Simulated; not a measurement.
# CH₃BF₂: Born-Oppenheimer dynamics

Aim: follow CH₃BF₂ for 30 steps with a Langevin thermostat (500 K) and see how far bonds stretch and how energy moves between motion and potential.

Method: revPBE/def2-SVP; program: unnamed code, Gaussian basis.

## (1) The geometry

The structure was relaxed beforehand with PBE0-D4 in a triple-zeta def2 set.

SMILES `CB(F)F`, 7 atoms, charge 0, spin multiplicity 1.

Atoms are counted from 1 here; the program's logs count them from 0.

Bond lengths: C1–B2 1.555 Å, C1–H5 1.089 Å, C1–H6 1.093 Å, C1–H7 1.095 Å, B2–F3 1.322 Å, B2–F4 1.324 Å. Angles: B2–C1–H5 112.8°, B2–C1–H6 110.5°, B2–C1–H7 109.6°, H5–C1–H6 109.2°, H5–C1–H7 108.5°, H6–C1–H7 106.0°, C1–B2–F3 122.8°, C1–B2–F4 121.4°, F3–B2–F4 115.8°.

## (2) Dynamics

in.yaml reads:

```yaml
crystal:
  periodic: [false, false, false]
  atoms:
    - {symbol: C, position_ang: [-0.093557, 0.681567, -0.046386]}
    - {symbol: B, position_ang: [0.154846, -0.849253, 0.065296]}
    - {symbol: F, position_ang: [0.638882, -1.417959, 1.156600]}
    - {symbol: F, position_ang: [-0.118711, -1.667909, -0.938059]}
    - {symbol: H, position_ang: [0.268361, 1.232809, 0.820666]}
    - {symbol: H, position_ang: [0.377519, 1.081038, -0.948446]}
    - {symbol: H, position_ang: [-1.166139, 0.871806, -0.155471]}
basis:
  gaussian: {orbitals: def2-SVP}
hamiltonian: {xc: {name: revPBE}}
md: {timestep: 1 fs, n_steps: 30, ensemble: nvt_langevin, temperature: 500, initial_velocities: maxwell_boltzmann, friction: 0.01, seed: 32}
```

The run is started by

```sh
> dft run in.yaml --threads 4 --pin off --events-out ev --progress --plain --max-ram 10444MiB
```

The log of the run:

```text
Functional definition: revPBE
  name "revPBE"
  cite "Zhang & Yang, Phys. Rev. Lett. 80, 890 (1998) doi:10.1103/PhysRevLett.80.890"
  cite "Perdew, Burke & Ernzerhof, Phys. Rev. Lett. 77, 3865 (1996) doi:10.1103/PhysRevLett.77.3865"
  parameter kappa = 1.245
  parameter beta = 0.06672455060314922
  exchange = pbe_x(kappa = kappa, mu = beta*pi^2/3)
  correlation = pbe_c(beta = beta)
782 factors; their error is unknown
mean field evaluation 1: about -7185.0142 eV, gradient 5.6e1 eV
mean field evaluation 2: about -7179.1513 eV, gradient 7.4e1 eV
mean field evaluation 4: about -7191.6354 eV, gradient 4.1e0 eV
mean field evaluation 8: about -7191.6326 eV, gradient 4.5e-2 eV
mean field -7191.63258876 eV, -264.2876229733 hartree, gradient 6.7e-5 eV, S^2 0.000000; 0 other end points of the search recorded, 0 dependent functions left out
the calculation of the forces begins
reference -7191.63262423 eV, -264.2876242767 hartree; 16, 16 occupied and 55, 55 virtual orbitals, 782 factors
md step     0: t =     0.00 fs  T =   428.6 K  F+E_penalty+E_count = -7191.63258876 eV  E_kin = 0.387780 eV  (24 SCF iters)
these checks for a lower state are left out or cut short: starts, cluster_reference, orbital_swaps, neighbouring_geometries, increment
782 factors; their error is unknown
mean field evaluation 16: about -7191.6262 eV, gradient 1.0e-2 eV
mean field -7191.59123079 eV, -264.2861030961 hartree, gradient 1.2e-5 eV, S^2 0.000000; 0 other end points of the search recorded, 0 dependent functions left out
the calculation of the forces begins
reference -7191.59126622 eV, -264.2861043978 hartree; 16, 16 occupied and 55, 55 virtual orbitals, 782 factors
md step     1: t =     1.00 fs  T =   418.8 K  F+E_penalty+E_count = -7191.59123079 eV  E_kin = 0.378952 eV  (28 SCF iters)
these checks for a lower state are left out or cut short: starts, cluster_reference, orbital_swaps, neighbouring_geometries, increment
782 factors; their error is unknown
mean field -7191.53105809 eV, -264.2838917899 hartree, gradient 1.4e-5 eV, S^2 0.000000; 0 other end points of the search recorded, 0 dependent functions left out
the calculation of the forces begins
reference -7191.53109345 eV, -264.2838930895 hartree; 16, 16 occupied and 55, 55 virtual orbitals, 782 factors
md step     2: t =     2.00 fs  T =   380.8 K  F+E_penalty+E_count = -7191.53105809 eV  E_kin = 0.344528 eV  (29 SCF iters)
[... from here on, the SCF cycles and remarks between the steps are left out ...]
md step     3: t =     3.00 fs  T =   351.6 K  F+E_penalty+E_count = -7191.51006576 eV  E_kin = 0.318151 eV  (28 SCF iters)
md step     4: t =     4.00 fs  T =   326.7 K  F+E_penalty+E_count = -7191.50856843 eV  E_kin = 0.295639 eV  (28 SCF iters)
md step     5: t =     5.00 fs  T =   242.6 K  F+E_penalty+E_count = -7191.48908291 eV  E_kin = 0.219503 eV  (29 SCF iters)
md step     6: t =     6.00 fs  T =   200.3 K  F+E_penalty+E_count = -7191.46217532 eV  E_kin = 0.181200 eV  (28 SCF iters)
md step     7: t =     7.00 fs  T =   173.2 K  F+E_penalty+E_count = -7191.44748718 eV  E_kin = 0.156677 eV  (28 SCF iters)
md step     8: t =     8.00 fs  T =   180.0 K  F+E_penalty+E_count = -7191.44703110 eV  E_kin = 0.162891 eV  (27 SCF iters)
md step     9: t =     9.00 fs  T =   161.4 K  F+E_penalty+E_count = -7191.46020749 eV  E_kin = 0.146043 eV  (28 SCF iters)
md step    10: t =    10.00 fs  T =   195.6 K  F+E_penalty+E_count = -7191.49071431 eV  E_kin = 0.177003 eV  (28 SCF iters)
md step    11: t =    11.00 fs  T =   221.7 K  F+E_penalty+E_count = -7191.51908465 eV  E_kin = 0.200612 eV  (27 SCF iters)
md step    12: t =    12.00 fs  T =   214.5 K  F+E_penalty+E_count = -7191.51842889 eV  E_kin = 0.194106 eV  (27 SCF iters)
md step    13: t =    13.00 fs  T =   180.9 K  F+E_penalty+E_count = -7191.49782919 eV  E_kin = 0.163657 eV  (27 SCF iters)
md step    14: t =    14.00 fs  T =   176.3 K  F+E_penalty+E_count = -7191.48536435 eV  E_kin = 0.159492 eV  (27 SCF iters)
md step    15: t =    15.00 fs  T =   187.7 K  F+E_penalty+E_count = -7191.47811211 eV  E_kin = 0.169876 eV  (27 SCF iters)
md step    16: t =    16.00 fs  T =   194.6 K  F+E_penalty+E_count = -7191.47041007 eV  E_kin = 0.176049 eV  (28 SCF iters)
md step    17: t =    17.00 fs  T =   208.4 K  F+E_penalty+E_count = -7191.46315093 eV  E_kin = 0.188550 eV  (26 SCF iters)
md step    18: t =    18.00 fs  T =   210.0 K  F+E_penalty+E_count = -7191.44223420 eV  E_kin = 0.190048 eV  (27 SCF iters)
md step    19: t =    19.00 fs  T =   207.2 K  F+E_penalty+E_count = -7191.41096781 eV  E_kin = 0.187523 eV  (28 SCF iters)
md step    20: t =    20.00 fs  T =   224.5 K  F+E_penalty+E_count = -7191.40230681 eV  E_kin = 0.203108 eV  (28 SCF iters)
md step    21: t =    21.00 fs  T =   276.6 K  F+E_penalty+E_count = -7191.43333345 eV  E_kin = 0.250305 eV  (29 SCF iters)
md step    22: t =    22.00 fs  T =   265.6 K  F+E_penalty+E_count = -7191.46551079 eV  E_kin = 0.240345 eV  (28 SCF iters)
md step    23: t =    23.00 fs  T =   263.5 K  F+E_penalty+E_count = -7191.45044024 eV  E_kin = 0.238429 eV  (27 SCF iters)
md step    24: t =    24.00 fs  T =   222.8 K  F+E_penalty+E_count = -7191.41038727 eV  E_kin = 0.201624 eV  (28 SCF iters)
md step    25: t =    25.00 fs  T =   233.5 K  F+E_penalty+E_count = -7191.40337377 eV  E_kin = 0.211293 eV  (29 SCF iters)
md step    26: t =    26.00 fs  T =   250.2 K  F+E_penalty+E_count = -7191.43555862 eV  E_kin = 0.226353 eV  (28 SCF iters)
md step    27: t =    27.00 fs  T =   286.2 K  F+E_penalty+E_count = -7191.47063317 eV  E_kin = 0.258982 eV  (28 SCF iters)
md step    28: t =    28.00 fs  T =   332.8 K  F+E_penalty+E_count = -7191.47876977 eV  E_kin = 0.301102 eV  (28 SCF iters)
md step    29: t =    29.00 fs  T =   289.0 K  F+E_penalty+E_count = -7191.45189910 eV  E_kin = 0.261502 eV  (29 SCF iters)
these checks for a lower state are left out or cut short: starts, cluster_reference, orbital_swaps, neighbouring_geometries, increment
782 factors; their error is unknown
mean field -7191.42747742 eV, -264.2800852705 hartree, gradient 1.7e-5 eV, S^2 0.000000; 0 other end points of the search recorded, 0 dependent functions left out
the calculation of the forces begins
reference -7191.42751294 eV, -264.2800865757 hartree; 16, 16 occupied and 55, 55 virtual orbitals, 782 factors
782 factors; their error is unknown
mean field evaluation 256: about -7191.4275 eV, gradient 1.7e-4 eV
mean field -7191.42747742 eV, -264.2800852705 hartree, gradient 1.7e-5 eV, S^2 0.000000; 1 other end points of the search recorded, 0 dependent functions left out
the calculation of the forces begins
reference -7191.42751294 eV, -264.2800865757 hartree; 16, 16 occupied and 55, 55 virtual orbitals, 782 factors
md step    30: t =    30.00 fs  T =   297.6 K  F+E_penalty+E_count = -7191.42747742 eV  E_kin = 0.269258 eV  (26 SCF iters)
Total energy: -7191.42751294 eV, -264.2800865757 hartree
Atom 0 at    -0.003871     0.731476     0.007206 Å, force     0.364301    -1.605779    -3.893046 eV/Å
Atom 1 at     0.147599    -0.867350     0.091926 Å, force     0.610820     0.579457     1.187879 eV/Å
Atom 2 at     0.607897    -1.408342     1.260813 Å, force    -0.371847     0.028053    -0.924303 eV/Å
Atom 3 at    -0.140407    -1.719224    -0.906890 Å, force     0.043581     0.353324     0.299740 eV/Å
Atom 4 at     0.236057     1.323903     0.849748 Å, force     0.445541     0.826960     1.370811 eV/Å
Atom 5 at     0.559110     1.092052    -0.972524 Å, force    -0.503822    -0.467407     1.718588 eV/Å
Atom 6 at    -1.032082     0.894670    -0.346366 Å, force    -0.588574     0.285390     0.240330 eV/Å
Dipole moment:    -0.066542     0.305634    -0.084577 e Å
```

Run time: 14 s. Hardware: 4 threads of Arm Neoverse V1, shared host.

## (3) The trajectory

One row in 2; energies are counted from the first frame:

```
time (fs)  T (K)  potential (meV)  C1–H6 (Å)
      0.0    429              0.0      1.093
      2.0    381            101.5      1.046
      4.0    327            124.0      1.088
      6.0    200            170.4      1.150
      8.0    180            185.6      1.159
     10.0    196            141.9      1.120
     12.0    215            114.2      1.074
     14.0    176            147.2      1.075
     16.0    195            162.2      1.125
     18.0    210            190.4      1.162
     20.0    224            230.3      1.154
     22.0    266            167.1      1.099
     24.0    223            222.2      1.059
     26.0    250            197.0      1.090
     28.0    333            153.8      1.161
     30.0    298            205.1      1.186
```

Positions (Å) and forces (eV/Å) at 30.0 fs:

```xyz
7

C    -0.004    0.731    0.007    0.364   -1.606   -3.893
B     0.148   -0.867    0.092    0.611    0.579    1.188
F     0.608   -1.408    1.261   -0.372    0.028   -0.924
F    -0.140   -1.719   -0.907    0.044    0.353    0.300
H     0.236    1.324    0.850    0.446    0.827    1.371
H     0.559    1.092   -0.973   -0.504   -0.467    1.719
H    -1.032    0.895   -0.346   -0.589    0.285    0.240
```

## (4) Results

| quantity | value |
| --- | --- |
| length | 30 steps of 1.0 fs |
| temperature, first and last frame | 429, 298 K |
| temperature, second half | mean 247 K, from 188 to 333 K |
| swing of the potential | 230 meV |
| range of C1–H6 | 1.046 to 1.186 Å |

**Reading.** The temperature starts at 429 K and ranges from 161 to 429 K; in so small a system it swings widely. The first value differs from the one set because the log counts other degrees of freedom than the draw of velocities did. C1–H6 swings most, by 0.14 Å; no bond breaks. A run of 30 fs gives no averages.
